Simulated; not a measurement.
# Cu on Pd (Palladium) (111), part 3 of 4

The task, for Pd (Palladium): cut and relax a (111) slab, then compare the adsorption sites of Cu.


### 5 Cu put at a hollow (nearest Pd) site

Input file input.yaml:

```yaml
crystal:
  lattice:
    - [2.714547444, 0.0, 0.0]
    - [-1.357273722, 2.3508670462, 0.0]
    - [0.0, 0.0, 25.6492561203]
  atoms:
    - { symbol: Pd, position: [0.6666666667, 0.3333333333, 0.3313936264] }
    - { symbol: Pd, position: [0.3333333333, 0.6666666667, 0.4178062185] }
    - { symbol: Pd, position: [0.0, 0.0, 0.5036621653] }
    - { symbol: Pd, position: [0.6666666667, 0.3333333333, 0.5900708579] }
    - { symbol: Cu, position: [0.0, 0.0, 0.6766230756] }
basis:
  ecutwfc: 420
kpoints:
  mp_grid: { grid: [12, 12, 1] }
hamiltonian:
  xc: lda
scf:
  occupations: { method: gaussian, width: 0.1 }
output:
  forces: true
  eigenvalues: true
  write_density: true
  write_potential: true
  elf: true
  volumetric_format: npy
relax:
  adjacent_minimum: "off"
  f_tol: 0.03
  max_steps: 70
  constraints: [{ sites: [0, 1] }]
efield:
  axis: 3
  dipole_correction: true
```

On the command line:

```
$ dft run input.yaml --threads 2 --pin off --max-ram 5120MiB --backend cpu --events-out ev --progress --plain --runs-dir out
```

What it wrote:

```text
Warning: RAYON_NUM_THREADS=2 ignored (pool sized by the plan → 2); use --threads N
Engine: dft, aarch64-unknown-linux-gnu
Pseudopotentials: kind: paw
Pseudopotential: Pd, paw, valence charge 18, recommended cutoff 420 eV (normal), Pd.paw
Pseudopotential: Cu, paw, valence charge 19, recommended cutoff 420 eV (normal), Cu.paw
Functional definition: SPW92
  exchange = slater_x
  correlation = pw_c
Crystal: 5 atoms, lattice volume = 163.682 Å³
Basis set: ecut = 420 eV, 3235 PW (Γ)
Bands: 55, of which v1, the nominal top of the filled ones, is band 46 counted from 1 (45 counted from 0)
Symmetry: 6 space group operations
Space group: P3m1 (ITA 156), of the structure as read, at distance tolerance 5.5e-5 Å
k-points: 19 of 144 (time reversal used)
Non-local potential: Pd, projectors of the file, l = 0: 2, l = 1: 2, l = 2: 2, l = 3: 1
Non-local potential: Cu, projectors of the file, l = 0: 3, l = 1: 2, l = 2: 3, l = 3: 1
PAW form: soft (Blöchl's): semilocal exchange-correlation on the pseudo side does not see the compensation charge
PAW frozen core: Pd, regenerated for the run's functional, and the local potential with it (the file was generated under x = pbe(κ = 0.804, μ = 0.2195149727645171), c = pbe(β = 0.06672455060314922))
PAW frozen core: Cu, regenerated for the run's functional, and the local potential with it (the file was generated under x = pbe(κ = 0.804, μ = 0.2195149727645171), c = pbe(β = 0.06672455060314922))
PAW one-centre angular grid: Pd, 590 points (default); XC on 64 Gauss nodes
PAW one-centre angular grid: Cu, 590 points (default); XC on 64 Gauss nodes
Initial density: superposition of atomic densities (neutral atoms: chi_scale 0, normalization atom), corrected by the library's trained network
Initial wavefunctions: pseudopotential atomic-orbital guess
Functional: x = slater, c = lda
SCF iter   1: F=—  HF=-33932.529170 eV  |F-HF|=—  |Δ(HF+E_count)|=         —  Δρ=1.37e-2  dr2=2.05e0  ethr=1.77e-3  p=0.016 e·Å  D=1.81e-2 V/Å  ΔV_dip=-0.46 eV  dr2_dipole=1.51e-1  V_vac-E_F(+/−)=4.66/5.13 eV  ⟨swp⟩=9.1  Hψ=4874  notcnv=0  defer=10
efield: sawtooth ramp at fractional position 0.9540 (placed from the atoms, in the widest stretch of the axis that holds none; the zero of the levels goes with the place), width 0.1000; the density the first Hamiltonian is built on has a dipole p = 0.016 e·Å; the dipole correction subtracts the counter field D = 1.81e-2 V/Å, which shifts the + side's vacuum level by -0.46 eV against the − side's; the planar-averaged density in the ramp window peaks in size at 5.0e-5 e/Å³
preconditioner: auto → LDOS  [metal: Δε(μ)=0.027 eV  Ē_g=7.560 eV  σ=0.100 eV  W_gap=0.15  n_scr=20 (ndim 8)  ℏωp=20.7 eV  f_vac=0.532  D(μ)=8.86/eV (n_scr^D=102)  β→1.0]
SCF iter   2: F=—  HF=-33932.534023 eV  |F-HF|=—  |Δ(HF+E_count)|=   4.85e-3  Δρ=1.75e-2  dr2=4.10e-1  ethr=1.77e-3  p=0.020 e·Å  D=2.23e-2 V/Å  ΔV_dip=-0.57 eV  dr2_dipole=2.64e-4  V_vac-E_F(+/−)=5.10/5.68 eV  ⟨swp⟩=2.3  Hψ=1662  notcnv=0  defer=54
SCF iter   3: F=—  HF=-33932.459156 eV  |F-HF|=—  |Δ(HF+E_count)|=   7.49e-2  Δρ=6.20e-3  dr2=1.29e-1  ethr=4.51e-4  p=0.020 e·Å  D=2.26e-2 V/Å  ΔV_dip=-0.58 eV  dr2_dipole=1.23e-2  V_vac-E_F(+/−)=5.01/5.59 eV  ⟨swp⟩=2.0  Hψ=1440  notcnv=0  defer=54
SCF iter   4: F=—  HF=-33932.452763 eV  |F-HF|=—  |Δ(HF+E_count)|=   6.39e-3  Δρ=3.21e-3  dr2=7.24e-2  ethr=1.42e-4  p=0.016 e·Å  D=1.73e-2 V/Å  ΔV_dip=-0.44 eV  dr2_dipole=5.85e-3  V_vac-E_F(+/−)=5.08/5.53 eV  ⟨swp⟩=2.4  Hψ=1742  notcnv=0  defer=49
SCF iter   5: F=—  HF=-33932.451233 eV  |F-HF|=—  |Δ(HF+E_count)|=   1.53e-3  Δρ=2.52e-3  dr2=3.41e-2  ethr=7.96e-5  p=0.022 e·Å  D=2.46e-2 V/Å  ΔV_dip=-0.63 eV  dr2_dipole=3.39e-4  V_vac-E_F(+/−)=4.96/5.59 eV  ⟨swp⟩=1.5  Hψ=1021  notcnv=0  defer=49
SCF iter   6: F=—  HF=-33932.450036 eV  |F-HF|=—  |Δ(HF+E_count)|=   1.20e-3  Δρ=7.97e-4  dr2=1.44e-3  ethr=3.75e-5  p=0.022 e·Å  D=2.43e-2 V/Å  ΔV_dip=-0.62 eV  dr2_dipole=4.34e-5  V_vac-E_F(+/−)=5.01/5.64 eV  ⟨swp⟩=1.5  Hψ=1016  notcnv=0  defer=49
SCF iter   7: F=—  HF=-33932.450044 eV  |F-HF|=—  |Δ(HF+E_count)|=   7.93e-6  Δρ=4.77e-4  dr2=3.45e-4  ethr=1.58e-6  p=0.021 e·Å  D=2.33e-2 V/Å  ΔV_dip=-0.60 eV  dr2_dipole=1.06e-5  V_vac-E_F(+/−)=5.03/5.63 eV  ⟨swp⟩=2.0  Hψ=1401  notcnv=0  defer=49
SCF iter   8: F=—  HF=-33932.450072 eV  |F-HF|=—  |Δ(HF+E_count)|=   2.82e-5  Δρ=1.91e-4  dr2=1.24e-4  ethr=3.80e-7  p=0.021 e·Å  D=2.28e-2 V/Å  ΔV_dip=-0.59 eV  dr2_dipole=6.85e-7  V_vac-E_F(+/−)=5.03/5.62 eV  ⟨swp⟩=2.0  Hψ=1187  notcnv=0  defer=51
SCF iter   9: F=—  HF=-33932.450080 eV  |F-HF|=—  |Δ(HF+E_count)|=   7.74e-6  Δρ=1.07e-4  dr2=3.88e-5  ethr=1.36e-7  p=0.021 e·Å  D=2.28e-2 V/Å  ΔV_dip=-0.58 eV  dr2_dipole=8.62e-10  V_vac-E_F(+/−)=5.03/5.62 eV  ⟨swp⟩=1.8  Hψ=1107  notcnv=0  defer=51
SCF iter  10: F=-33932.450077 eV  HF=-33932.450082 eV  |F-HF|=4.58e-6  |Δ(HF+E_count)|=   1.91e-6  Δρ=4.79e-5  dr2=5.92e-6  ethr=2.47e-8  p=0.021 e·Å  D=2.27e-2 V/Å  ΔV_dip=-0.58 eV  dr2_dipole=2.51e-8  V_vac-E_F(+/−)=5.03/5.62 eV  ⟨swp⟩=22.3  Hψ=11341  notcnv=0
SCF 1 converged in 10 iterations: F = -33932.450077 eV  dr2 = 5.92e-6
relax step   1: F+E_penalty+E_count = -33932.45007710 eV  Δ(F+E_penalty+E_count) = +0.000e0 eV  max|allowed force component| = 9.999e-1 eV/Å  Δτ_max = 0.0000 Å  (10 SCF iters, dr2 threshold 2.25e-5 eV, accepted)
Initial density: handed on by an earlier stage of this run
Initial wavefunctions: those handed on with the density
iter 1 solved again at ethr=2.32e-4 eV; its pass at ethr=3.10e-3 eV (dr2=2.11e-1 eV) is discarded
SCF iter   1: F=—  HF=-33932.602468 eV  |F-HF|=—  |Δ(HF+E_count)|=         —  Δρ=1.39e-2  dr2=1.85e-1  ethr=2.32e-4  p=0.021 e·Å  D=2.27e-2 V/Å  ΔV_dip=-0.58 eV  dr2_dipole=6.86e-4  V_vac-E_F(+/−)=5.05/5.63 eV  ⟨swp⟩=1.8  Hψ=4186  notcnv=0  defer=45
efield: sawtooth ramp at fractional position 0.9540 (handed on by an earlier solve), width 0.1000; the density the first Hamiltonian is built on has a dipole p = 0.021 e·Å; the dipole correction subtracts the counter field D = 2.27e-2 V/Å, which shifts the + side's vacuum level by -0.58 eV against the − side's; the planar-averaged density in the ramp window peaks in size at 1.1e-5 e/Å³
preconditioner: auto → LDOS  [metal: Δε(μ)=0.018 eV  Ē_g=7.708 eV  σ=0.100 eV  W_gap=0.10  n_scr=20 (ndim 8)  ℏωp=20.7 eV  f_vac=0.540  D(μ)=8.61/eV (n_scr^D=102)  β→1.0]
SCF iter   2: F=—  HF=-33932.639313 eV  |F-HF|=—  |Δ(HF+E_count)|=   3.68e-2  Δρ=1.55e-2  dr2=4.29e-1  ethr=2.03e-4  p=0.001 e·Å  D=1.61e-3 V/Å  ΔV_dip=-0.04 eV  dr2_dipole=6.90e-2  V_vac-E_F(+/−)=5.64/5.68 eV  ⟨swp⟩=2.6  Hψ=2098  notcnv=0  defer=45  recentre
SCF iter   3: F=—  HF=-33932.575033 eV  |F-HF|=—  |Δ(HF+E_count)|=   6.43e-2  Δρ=8.04e-3  dr2=6.35e-2  ethr=2.03e-4  p=0.026 e·Å  D=2.86e-2 V/Å  ΔV_dip=-0.73 eV  dr2_dipole=5.41e-3  V_vac-E_F(+/−)=4.92/5.66 eV  ⟨swp⟩=2.3  Hψ=2230  notcnv=0  defer=48
SCF iter   4: F=—  HF=-33932.563322 eV  |F-HF|=—  |Δ(HF+E_count)|=   1.17e-2  Δρ=1.14e-3  dr2=3.44e-3  ethr=6.98e-5  p=0.023 e·Å  D=2.50e-2 V/Å  ΔV_dip=-0.64 eV  dr2_dipole=8.26e-4  V_vac-E_F(+/−)=5.02/5.66 eV  ⟨swp⟩=2.1  Hψ=1857  notcnv=0  defer=48
SCF iter   5: F=—  HF=-33932.563091 eV  |F-HF|=—  |Δ(HF+E_count)|=   2.31e-4  Δρ=4.02e-4  dr2=1.72e-3  ethr=3.78e-6  p=0.022 e·Å  D=2.48e-2 V/Å  ΔV_dip=-0.64 eV  dr2_dipole=7.57e-4  V_vac-E_F(+/−)=5.02/5.66 eV  ⟨swp⟩=2.9  Hψ=1582  notcnv=0  defer=48
SCF iter   6: F=—  HF=-33932.563191 eV  |F-HF|=—  |Δ(HF+E_count)|=   9.95e-5  Δρ=2.72e-4  dr2=4.47e-4  ethr=1.89e-6  p=0.023 e·Å  D=2.49e-2 V/Å  ΔV_dip=-0.64 eV  dr2_dipole=2.31e-4  V_vac-E_F(+/−)=5.02/5.66 eV  ⟨swp⟩=1.6  Hψ=1052  notcnv=0  defer=48
SCF iter   7: F=-33932.563151 eV  HF=-33932.563167 eV  |F-HF|=1.51e-5  |Δ(HF+E_count)|=   2.41e-5  Δρ=6.17e-5  dr2=2.21e-5  ethr=6.87e-8  p=0.022 e·Å  D=2.43e-2 V/Å  ΔV_dip=-0.62 eV  dr2_dipole=9.29e-6  V_vac-E_F(+/−)=5.03/5.66 eV  ⟨swp⟩=21.0  Hψ=11456  notcnv=0
SCF 2 converged in 7 iterations: F = -33932.563151 eV  dr2 = 2.21e-5
  Residual-converged pass: ⟨swp⟩=1.0  Hψ=1121  notcnv=0  max |occ|·‖R‖ = 7.1e-9 eV (tolerance 1.0e-8 eV)  dr2=2.21e-5  dr2_onsite=8.41e-7  max |Δocc| = 3.6e-11
relax step   2: F+E_penalty+E_count = -33932.56315146 eV  Δ(F+E_penalty+E_count) = -1.131e-1 eV  max|allowed force component| = 1.651e-2 eV/Å  Δτ_max = 0.1727 Å  (7 SCF iters, dr2 threshold 6.25e-5 eV, accepted)
iter 1 solved again at ethr=2.43e-8 eV; its pass at ethr=3.10e-3 eV (dr2=2.21e-5 eV) is discarded
SCF iter   1: F=—  HF=-33932.563167 eV  |F-HF|=—  |Δ(HF+E_count)|=         —  Δρ=6.17e-5  dr2=2.21e-5  ethr=2.43e-8  p=0.022 e·Å  D=2.43e-2 V/Å  ΔV_dip=-0.62 eV  dr2_dipole=9.29e-6  V_vac-E_F(+/−)=5.03/5.66 eV  ⟨swp⟩=1.0  Hψ=2584  notcnv=0
efield: sawtooth ramp at fractional position 0.9540 (handed on by an earlier solve), width 0.1000; the density the first Hamiltonian is built on has a dipole p = 0.022 e·Å; the dipole correction subtracts the counter field D = 2.43e-2 V/Å, which shifts the + side's vacuum level by -0.62 eV against the − side's; the planar-averaged density in the ramp window peaks in size at 1.0e-5 e/Å³
preconditioner: auto → LDOS  [metal: Δε(μ)=0.001 eV  Ē_g=7.784 eV  σ=0.100 eV  W_gap=0.01  n_scr=20 (ndim 8)  ℏωp=20.7 eV  f_vac=0.540  D(μ)=8.61/eV (n_scr^D=102)  β→1.0]
SCF iter   2: F=—  HF=-33932.563185 eV  |F-HF|=—  |Δ(HF+E_count)|=   1.83e-5  Δρ=8.16e-5  dr2=2.15e-5  ethr=2.43e-8  p=0.022 e·Å  D=2.40e-2 V/Å  ΔV_dip=-0.62 eV  dr2_dipole=1.04e-6  V_vac-E_F(+/−)=5.04/5.66 eV  ⟨swp⟩=2.1  Hψ=1473  notcnv=0
SCF iter   3: F=—  HF=-33932.563180 eV  |F-HF|=—  |Δ(HF+E_count)|=   4.76e-6  Δρ=5.06e-5  dr2=6.16e-6  ethr=2.36e-8  p=0.022 e·Å  D=2.43e-2 V/Å  ΔV_dip=-0.62 eV  dr2_dipole=2.30e-6  V_vac-E_F(+/−)=5.03/5.66 eV  ⟨swp⟩=2.0  Hψ=1448  notcnv=0
SCF iter   4: F=—  HF=-33932.563180 eV  |F-HF|=—  |Δ(HF+E_count)|=   3.47e-7  Δρ=1.76e-5  dr2=9.53e-7  ethr=6.77e-9  p=0.022 e·Å  D=2.42e-2 V/Å  ΔV_dip=-0.62 eV  dr2_dipole=1.34e-7  V_vac-E_F(+/−)=5.03/5.66 eV  ⟨swp⟩=2.0  Hψ=1246  notcnv=0
iter 5 did not close the SCF: its close was put off until two iterations running show no level that it waits for move by more than its bar (scf_convergence_deferred on its scf_iter line)
SCF iter   5: F=-33932.563180 eV  HF=-33932.563180 eV  |F-HF|=4.61e-8  |Δ(HF+E_count)|=   2.37e-8  Δρ=4.85e-6  dr2=7.96e-8  ethr=1.10e-10  p=0.022 e·Å  D=2.42e-2 V/Å  ΔV_dip=-0.62 eV  dr2_dipole=1.46e-8  V_vac-E_F(+/−)=5.04/5.66 eV  ⟨swp⟩=13.9  Hψ=8939  notcnv=0
iter 6 did not close the SCF: its close was put off until two iterations running show no level that it waits for move by more than its bar (scf_convergence_deferred on its scf_iter line)
SCF iter   6: F=-33932.563180 eV  HF=-33932.563180 eV  |F-HF|=9.09e-10  |Δ(HF+E_count)|=   2.62e-8  Δρ=1.55e-6  dr2=1.20e-8  ethr=8.75e-11  p=0.022 e·Å  D=2.42e-2 V/Å  ΔV_dip=-0.62 eV  dr2_dipole=1.04e-9  V_vac-E_F(+/−)=5.04/5.66 eV  ⟨swp⟩=9.5  Hψ=7464  notcnv=0
SCF iter   7: F=-33932.563180 eV  HF=-33932.563180 eV  |F-HF|=4.29e-10  |Δ(HF+E_count)|=   8.12e-9  Δρ=6.93e-7  dr2=2.85e-9  ethr=1.32e-11  p=0.022 e·Å  D=2.42e-2 V/Å  ΔV_dip=-0.62 eV  dr2_dipole=3.35e-13  V_vac-E_F(+/−)=5.04/5.66 eV  ⟨swp⟩=8.2  Hψ=6633  notcnv=0
SCF 3 converged in 7 iterations: F = -33932.563180 eV  dr2 = 2.85e-9
relax step   3: F+E_penalty+E_count = -33932.56318045 eV  Δ(F+E_penalty+E_count) = -2.899e-5 eV  max|allowed force component| = 1.649e-2 eV/Å  Δτ_max = 0.0000 Å  (7 SCF iters, accepted)
WARN: The output density's exchange-correlation potential varies sharply where the density is thin. Do not read a vacuum level from v_tot or v_xc, or from such a field of the output density. On a cell that repeats whose density bears no net charge and no dipole along the vacuum's axis use v_es (v_loc + v_h of the components); under efield.dipole_correction with no amplitude use v_es + v_field, which holds any external_charges[].barrier, or the levels of the report's work_function block, which leave it out; under a non-zero efield.amplitude the vacuum is tilted and has no level; on a cell that repeats and bears such a dipole with no correction it is tilted too, and efield.dipole_correction with no amplitude gives each side of its ramp a level where efield: is served; in a cell that repeats whose density bears a net charge (total_charge, or a fill off its count) it is curved and has none; of a slab under crystal.periodic whose density bears no net charge use v_es, which has a level on each side, short of where the two are joined; of another it falls or rises all the way out and has none; of a slab beside external_charges read slab_vacuum_level instead, which it has where they leave it neutral. The grid or the basis barely resolves most such structure, and the values can differ between equally converged runs; as a rule a tighter scf.convergence.dr2_threshold does not remove it. Where the density itself ripples (under the LDA too) a higher basis.ecutwfc lessens it. The files hold the spikes' plane waves up to the density's cutoff. Files: v_tot_of_output_density and the like, and their columns of v_z.tsv (output.write_potential); v_xc_of_output_density and the like, and their columns of v_comp_z.tsv (output.write_potential_components). Measured: with its Gaussian average of σ = 0.25 Å subtracted twice, the exchange-correlation potential is over 0.1 eV at 23 of the grid points where the equally averaged density (valence and model cores) is under 1e-3 e/Å³, and 0.171 eV at the most among them, at an averaged density of 1.5e-5 e/Å³. The input density's (outcome.potential() and, of a run that writes arrays, v_tot and v_xc) is over 0.1 eV, so measured, at 29 points of its own thin density, 0.169 eV at the most. See output.write_potential in the manual, Limitations
SCF converged after 7 iterations
Free energy (F): -33932.563180 eV
Harris-Foulkes:  -33932.563180 eV  (|F-HF|=4.29e-10)
Internal energy: -33932.520144 eV  (E = F + TS)
E sigma→0 (E₀):  -33932.541662 eV
Entropy (-TS):   -0.043037 eV (-8.607 meV/atom)
Fermi energy:    5.189292 eV
Dipole field:    D = 0.024218 V/Å  (p = 0.021907 e·Å, saw-weighted, corrected)
Work function:   Φ+ = 5.0354 eV   Φ− = 5.6565 eV
Levels:          The Fermi level and band energies are counted from a zero that moves with the ramp; work functions are not
--- Per-component energies (eV) ---
  E_band       = -2157.320271
  E_kinetic    = 2356.385667
  E_local      = -179328.588526  (includes V_loc(G=0)·N_el)
  E_nonlocal   = 1291.355057
  E_hartree    = 88135.792955
  E_xc         = -758.364043
  E_vxc        = -958.977706  (∫ρ·V_xc dr)
  E_paw        = -16089.549445  (= ΣΔE_a)
  E_vpaw       = -1789.041494  (= ΣTr[D̂ρ^β])
  E_aug_tail   = 0.001053  (compensation charges beyond the density's cutoff)
  E_efield     = 0.000265  (sawtooth field / dipole correction)
  E_vefield    = -0.046594  (∫n·V_field dr)
  E_ewald      = 70457.274278
  E_core_change = 3.172595  (= ΣΔE_core)
  E_smearing   = -0.043037  (= −TS)
  E_closure    = 0.000000  (closes the sum)
  Σ components = -33932.563180   (vs F -33932.563180, Δ=0.00e0)
--- Forces (eV/Å), atoms counted from 1 ---
  atom   1  Pd     0.00000000    -0.00000000    -0.02286515
  atom   2  Pd     0.00000000    -0.00000000     0.04303802
  atom   3  Pd     0.00000000    -0.00000000    -0.01648662
  atom   4  Pd     0.00000000     0.00000000     0.00303045
  atom   5  Cu     0.00000000    -0.00000000    -0.00683345
  max |Σ_I F_I| component: 1.17e-4 eV/Å
--- Band table (eV; the first three rows and the last of 19) ---
  k-point 0: bands = ["-105.7106", "-78.8862", "-78.8698", "-78.8344", "-78.5072", "-63.5305", "-63.5305", "-63.5153", "-44.8120", "-44.6587", "-44.4835", "-44.4835", "-44.4792", "-44.4683", "-44.4683", "-44.4287", "-44.4287", "-44.1868", "-44.1868", "-44.0872", "-2.2184", "-1.4467", "-0.5048", "-0.1778", "-0.0132", "2.0695", "2.1677", "2.1677", "2.2966", "2.3108", "2.3108", "2.3507", "2.3507", "2.6643", "2.6643", "2.9638", "2.9638", "2.9869", "3.6012", "3.6012", "3.6697", "3.9746", "3.9746", "4.2390", "4.2390", "4.6612", "4.6612", "5.0943", "5.0943", "5.5027", "6.3175", "10.0610", "10.7341", "11.1911", "12.4329"]
  k-point 1: bands = ["-105.7103", "-78.8826", "-78.8667", "-78.8320", "-78.5042", "-63.5333", "-63.5312", "-63.5150", "-44.8043", "-44.6579", "-44.5107", "-44.5026", "-44.4906", "-44.4745", "-44.4683", "-44.4517", "-44.4338", "-44.2111", "-44.1927", "-44.0848", "-1.9950", "-1.2361", "-0.3066", "0.0101", "0.1528", "1.9364", "2.0227", "2.0677", "2.2652", "2.3135", "2.4075", "2.4190", "2.5008", "2.5958", "2.8007", "2.8975", "2.9483", "3.0115", "3.3443", "3.5152", "3.5613", "3.9126", "3.9232", "4.2477", "4.2581", "4.4025", "4.6698", "4.9822", "5.1054", "6.1338", "7.1596", "10.2509", "10.9311", "11.3652", "12.6236"]
  k-point 2: bands = ["-105.7096", "-78.8728", "-78.8584", "-78.8256", "-78.4962", "-63.5408", "-63.5332", "-63.5142", "-44.7838", "-44.6618", "-44.5785", "-44.5654", "-44.5122", "-44.5098", "-44.4916", "-44.4709", "-44.4477", "-44.2767", "-44.2090", "-44.0788", "-1.3761", "-0.6830", "0.1608", "0.4457", "0.5762", "1.5221", "1.7349", "1.8392", "2.0446", "2.2642", "2.5575", "2.6099", "2.6462", "2.7089", "2.9210", "2.9518", "3.0451", "3.0967", "3.2554", "3.3143", "3.5357", "3.6185", "3.8683", "3.9634", "4.2720", "4.4980", "4.6841", "5.1312", "5.6376", "7.1719", "8.5534", "10.8174", "11.5232", "11.8756", "13.1952"]
  k-point 18: bands = ["-105.7062", "-78.8249", "-78.8159", "-78.7981", "-78.4575", "-63.5597", "-63.5596", "-63.5101", "-44.7731", "-44.7653", "-44.7603", "-44.7302", "-44.7102", "-44.6963", "-44.5935", "-44.5480", "-44.5310", "-44.4406", "-44.4192", "-44.0524", "0.6757", "0.7684", "0.8005", "1.1243", "1.2425", "1.3088", "1.3952", "1.5872", "1.6203", "2.1178", "2.2960", "2.5518", "2.7596", "2.7939", "2.9815", "3.0636", "3.3908", "3.6526", "3.9034", "4.0617", "4.1287", "4.6527", "4.8939", "4.8946", "4.9631", "9.9147", "10.1468", "10.4559", "11.5671", "11.8616", "12.0674", "12.7053", "12.7412", "13.3517", "14.3418"]
--- Relaxed structure (3 steps of the walk, 3 accepted, 0 SCFs on fresh bases) ---
  F+E_penalty+E_count = -33932.56318045 eV   max|allowed force component| = 1.649e-2 eV/Å
  atoms:
    - { symbol: Pd, position: [0.6666666666666666, 0.3333333333333333, 0.3313936263999999] }
    - { symbol: Pd, position: [0.3333333333333333, 0.6666666666666667, 0.4178062185] }
    - { symbol: Pd, position: [-2.3238615972797944e-17, -1.4802973661453342e-17, 0.5043001006843557] }
    - { symbol: Pd, position: [0.6666666666666666, 0.3333333333333333, 0.5916504208847109] }
    - { symbol: Cu, position: [-2.839334514212071e-17, -1.480297366145334e-17, 0.6698902972579265] }
```

It took 39 s on 2 threads of Arm Neoverse V2, shared host; peak memory 0.47 GiB.

Step by step:

| step | E - E(step 1) (eV/cell) | largest force component (eV/Å) |
| --- | --- | --- |
| 1 | 0.0000 | 0.9999 |
| 2 | -0.1131 | 0.0165 |
| 3 | -0.1131 | 0.0165 |

Step 1 is the start.

From the log: work function 5.04 eV (top face), 5.66 eV (bottom face); dipole along +c 0.022 e·Å per cell.

Density in a lattice plane of the grid's cell (edges 2.71 and 25.65 Å, at 1.000 of the third edge), which holds Pd and Cu.

Values in e/Å³, 12 rows by 6 columns:
```
 0.00  0.00  0.00  0.00  0.00  0.00
 0.00  0.00  0.00  0.00  0.00  0.00
 0.02  0.01  0.01  0.01  0.01  0.01
65.50 12.56  0.66  0.23  0.66 12.56
 0.23  0.35  0.94  1.77  0.94  0.35
13.56  8.69  1.19  0.32  1.19  8.69
 0.24  0.36  1.06  2.06  1.06  0.36
 0.23  0.36  1.07  2.09  1.07  0.36
 0.01  0.01  0.01  0.01  0.01  0.01
 0.00  0.00  0.00  0.00  0.00  0.00
 0.00  0.00  0.00  0.00  0.00  0.00
 0.01  0.00  0.00  0.00  0.00  0.00
```
Columns run along the first of these edges and rows up along the second, over one cell in 6 and 12 even steps from the bottom left corner. Atoms in the plane (fractional): Pd at (1.00, 0.50), Cu at (1.00, 0.67).

ELF in the same plane.

Ten even steps from ' ' (0.00) to '@' (0.50):
```
            
            
            
            
............
------==----
##==--==--==
====**%%**==
------------
++@@**==**@@
====--==--==
----++**++--
----++**++--
==--==++==--
            
            
            
            
            
            
```
Columns run along the first of these edges and rows up along the second, over one cell in 6 and 20 even steps from the bottom left corner. Atoms in the plane (fractional): Pd at (1.00, 0.50), Cu at (1.00, 0.67).

Both are smooth fields of the valence electrons: close to the nuclei they are not physical.

(Continued in part 4 of 4.)
